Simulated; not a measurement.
**Molecular dynamics of CsH₃Se₂O₆**

Input:

```yaml
accuracy: low
crystal:
  lattice:
    - [6.075724, 0.0, 0.0]
    - [-0.178049, 6.863033, 0.0]
    - [-2.614065, -0.431729, 9.344561]
  atoms:
    - { symbol: Cs, position: [0.93575573, 0.2749976, 0.82168281] }
    - { symbol: Cs, position: [0.17852877, 0.74819374, 0.14143059] }
    - { symbol: H, position: [0.61849342, -0.08075493, 0.21686829] }
    - { symbol: H, position: [0.52639324, 0.30646023, 0.9127192] }
    - { symbol: H, position: [0.58052104, 0.57234352, 0.44475977] }
    - { symbol: H, position: [0.41265695, -0.05837302, 0.59831262] }
    - { symbol: H, position: [0.08056561, 0.35515274, 0.29299639] }
    - { symbol: H, position: [0.74056134, 0.81120679, 0.85770272] }
    - { symbol: Se, position: [0.20782378, 0.31387704, 0.53377057] }
    - { symbol: Se, position: [0.75078285, 0.82435148, 0.54521052] }
    - { symbol: Se, position: [0.56174159, 0.26449365, 0.13245686] }
    - { symbol: Se, position: [0.39642618, 0.66840749, 0.81235506] }
    - { symbol: O, position: [-0.01272435, 0.36809855, 0.35943337] }
    - { symbol: O, position: [0.86069526, 0.66178518, 0.65288328] }
    - { symbol: O, position: [0.43365317, 0.43708991, 0.5432581] }
    - { symbol: O, position: [0.64300828, 0.66061243, 0.38558962] }
    - { symbol: O, position: [0.63867253, 0.20180482, -0.01850769] }
    - { symbol: O, position: [0.35754859, 0.4511968, 0.88641971] }
    - { symbol: O, position: [0.28986045, 0.24812098, 0.10554931] }
    - { symbol: O, position: [0.70173832, 0.71500543, 0.92172879] }
    - { symbol: O, position: [0.24385459, 0.07890753, 0.49966685] }
    - { symbol: O, position: [0.54510225, 0.88895861, 0.67542344] }
    - { symbol: O, position: [0.67887871, 0.04161357, 0.26461267] }
    - { symbol: O, position: [0.27083055, 0.84267171, 0.89574203] }
basis:
  ecutwfc: 420.0
kpoints:
  mp_grid: { grid: [2, 1, 1] }
hamiltonian:
  xc: pbe
scf:
  occupations: { method: fermi_dirac, width: 0.05 }
  lower_state_search: "off"
md:
  timestep: 0.75
  n_steps: 280
  ensemble: nvt_langevin
  temperature: 2400.0
  initial_velocities: maxwell_boltzmann
  seed: 746445
  friction: 0.01
```

Launched with:

```bash
$ dft run input.yaml --threads 1 --pin off --max-ram 3072MiB --backend cpu --events-out ev --progress --plain --runs-dir out
```

It goes on from the last frame of an earlier run, with new velocities.

Output, in part (step lines):

```
md step     0: t =     0.00 fs  T =  2300.0 K  F+E_penalty+E_count = -40113.00068452 eV  E_kin = 7.135152 eV  (11 SCF iters)
md step     1: t =     0.75 fs  T =  2375.1 K  F+E_penalty+E_count = -40113.03321802 eV  E_kin = 7.368142 eV  (10 SCF iters)
md step     2: t =     1.50 fs  T =  2400.9 K  F+E_penalty+E_count = -40112.99828068 eV  E_kin = 7.448286 eV  (10 SCF iters)
md step     3: t =     2.25 fs  T =  2393.9 K  F+E_penalty+E_count = -40112.93153192 eV  E_kin = 7.426590 eV  (10 SCF iters)
md step     4: t =     3.00 fs  T =  2346.8 K  F+E_penalty+E_count = -40112.84210794 eV  E_kin = 7.280491 eV  (10 SCF iters)
md step     5: t =     3.75 fs  T =  2317.0 K  F+E_penalty+E_count = -40112.72131605 eV  E_kin = 7.187892 eV  (8 SCF iters)
md step     6: t =     4.50 fs  T =  2248.1 K  F+E_penalty+E_count = -40112.59358377 eV  E_kin = 6.974061 eV  (8 SCF iters)
md step     7: t =     5.25 fs  T =  2170.5 K  F+E_penalty+E_count = -40112.45512402 eV  E_kin = 6.733396 eV  (9 SCF iters)
[... lines left out ...]
md step   280: t =   210.00 fs  T =  2551.3 K  F+E_penalty+E_count = -40110.65656253 eV  E_kin = 7.914799 eV  (11 SCF iters)
```

The steps, from the saved trajectory:

```tsv
time (fs)	T (K)	potential energy less start (eV)
0.0	2300	0.000
6.8	2101	0.811
13.5	1914	1.971
20.2	1632	2.350
27.0	1736	2.588
33.8	1726	1.901
40.5	1915	1.589
47.2	1489	2.846
54.0	1702	2.569
60.8	1858	2.200
67.5	1922	2.676
74.2	1768	2.956
81.0	1888	2.900
87.8	1569	4.164
94.5	2106	2.985
101.2	2601	1.801
108.0	2443	2.967
114.8	3110	1.476
121.5	2547	3.136
128.2	2720	3.722
135.0	3548	2.320
141.8	3376	2.888
148.5	2632	5.223
155.2	2562	4.757
162.0	2480	4.521
168.8	1986	5.565
175.5	2924	3.304
182.2	3031	2.338
189.0	2647	2.686
195.8	2650	2.742
202.5	2383	2.874
209.2	2578	2.467
```

The run went to its last step. The mean temperature of the second half is 13 % above the set value. A run of 0.21 ps of so small a system gives no equilibrium averages. Limits of this set-up: coarse k mesh, low accuracy level.

Mean squared displacements from the first frame to the last, about the centre of mass: Cs 0.09 Å², H 1.94 Å², Se 0.27 Å², O 1.20 Å².

Last frame:

```xyz
24
Lattice="6.0757 0.0000 0.0000 -0.1780 6.8630 0.0000 -2.6141 -0.4317 9.3446" Properties=species:S:1:pos:R:3
Cs 3.733 1.561 7.572
Cs 0.541 5.223 1.496
H 4.050 0.720 2.718
H 1.018 1.293 8.441
H 2.479 3.200 3.997
H 1.867 -0.268 4.378
H -0.317 3.526 2.899
H 1.495 3.764 9.236
Se -0.137 1.836 4.799
Se 3.509 5.248 4.494
Se 2.795 2.155 1.362
Se 0.282 4.897 7.278
O -0.578 3.489 3.856
O 3.570 4.309 6.048
O 1.476 1.231 4.595
O 2.873 3.860 3.511
O 4.027 1.996 -0.026
O -0.992 3.862 8.098
O 1.204 2.062 1.362
O 1.548 4.763 8.756
O -1.087 0.711 4.029
O 1.952 6.137 5.249
O 3.535 0.527 1.739
O 0.265 6.619 7.140
```

The run took 22 min on 1 thread of Arm Neoverse V2, on a shared host, peak memory 0.67 GiB.
